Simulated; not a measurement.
Program: an electronic-structure code.

The input (input.yaml):

```yaml
accuracy: low
crystal:
  lattice:
    - [0.0, 0.0, -20.684234]
    - [-4.059242, 4.059242, 0.0]
    - [4.059242, 4.059242, -20.684234]
  atoms:
    - { symbol: Sr, position: [0.0914015, 0.4964692, 0.00109782] }
    - { symbol: Sr, position: [0.89125329, 0.50458019, 0.02930127] }
    - { symbol: Cu, position: [0.50460946, 0.4862744, -0.00313983] }
    - { symbol: I, position: [0.37732443, 0.51738281, -0.03743279] }
    - { symbol: I, position: [0.64467543, 0.51835837, 0.01822509] }
    - { symbol: O, position: [0.23084177, 0.25361038, 0.27418743] }
    - { symbol: O, position: [0.25916688, 0.75685074, 0.23440392] }
    - { symbol: Sr, position: [0.05247376, 0.46962837, 0.52896323] }
    - { symbol: Sr, position: [0.93641721, 0.521873, 0.48196081] }
    - { symbol: Cu, position: [0.48099816, 0.50564019, 0.51708994] }
    - { symbol: I, position: [0.37024059, 0.49412128, 0.47493163] }
    - { symbol: I, position: [0.68680819, 0.50658479, 0.479165] }
    - { symbol: O, position: [0.22689238, 0.25355834, 0.77360124] }
    - { symbol: O, position: [0.2408268, 0.76710816, 0.75688169] }
    - { symbol: Sr, position: [0.59559065, -0.01871743, -0.01299154] }
    - { symbol: Sr, position: [0.41091182, 0.00654362, 0.00408606] }
    - { symbol: Cu, position: [-0.00384409, 0.00616712, 0.00431771] }
    - { symbol: I, position: [0.84768407, -0.02062801, -0.01509846] }
    - { symbol: I, position: [0.17672804, 0.03341221, -0.01222619] }
    - { symbol: O, position: [0.74454388, 0.73919991, 0.25782153] }
    - { symbol: O, position: [0.73871766, 0.23494031, 0.26051555] }
    - { symbol: Sr, position: [0.55071387, 0.00722234, 0.52087631] }
    - { symbol: Sr, position: [0.41730539, -0.02761685, 0.49998346] }
    - { symbol: Cu, position: [0.01840143, -0.00834536, 0.49196136] }
    - { symbol: I, position: [0.77035322, -0.02486014, 0.55249559] }
    - { symbol: I, position: [0.16727925, 0.01502761, 0.49464503] }
    - { symbol: O, position: [0.7782948, 0.71177688, 0.71973972] }
    - { symbol: O, position: [0.7494745, 0.23036781, 0.74972299] }
basis:
  ecutwfc: 420.0
kpoints:
  mp_grid: { grid: [2, 2, 2] }
hamiltonian:
  xc: pbesol
scf:
  occupations: { method: fermi_dirac, width: 0.05 }
  lower_state_search: "off"
  max_iter: 82
md:
  timestep: 1.5
  n_steps: 25
  ensemble: nve
  temperature: 1120.0
  initial_velocities: maxwell_boltzmann
  seed: 475597
  friction: 0.01
  temperature_schedule: [{ n_steps: 10, end_temperature: 100.0 }]
```

Command:

```bash
$ dft run input.yaml --threads 4 --pin off --max-ram 10240MiB --backend cpu --events-out ev --progress --plain --runs-dir out
```

Problem. What does the program answer?

Solution. The input was rejected before any iteration.

```
Error: invalid value for `md.friction`: only applies to ensemble: nvt_langevin or npt_langevin — drop it or switch ensemble
```

Cost: the PBEsol dynamics run behind this (28 atoms in its input) lasted 0.03 s of wall time on 4 threads of Intel Xeon Platinum 8488C (Sapphire Rapids). The host was shared with other jobs. The program was a development build.
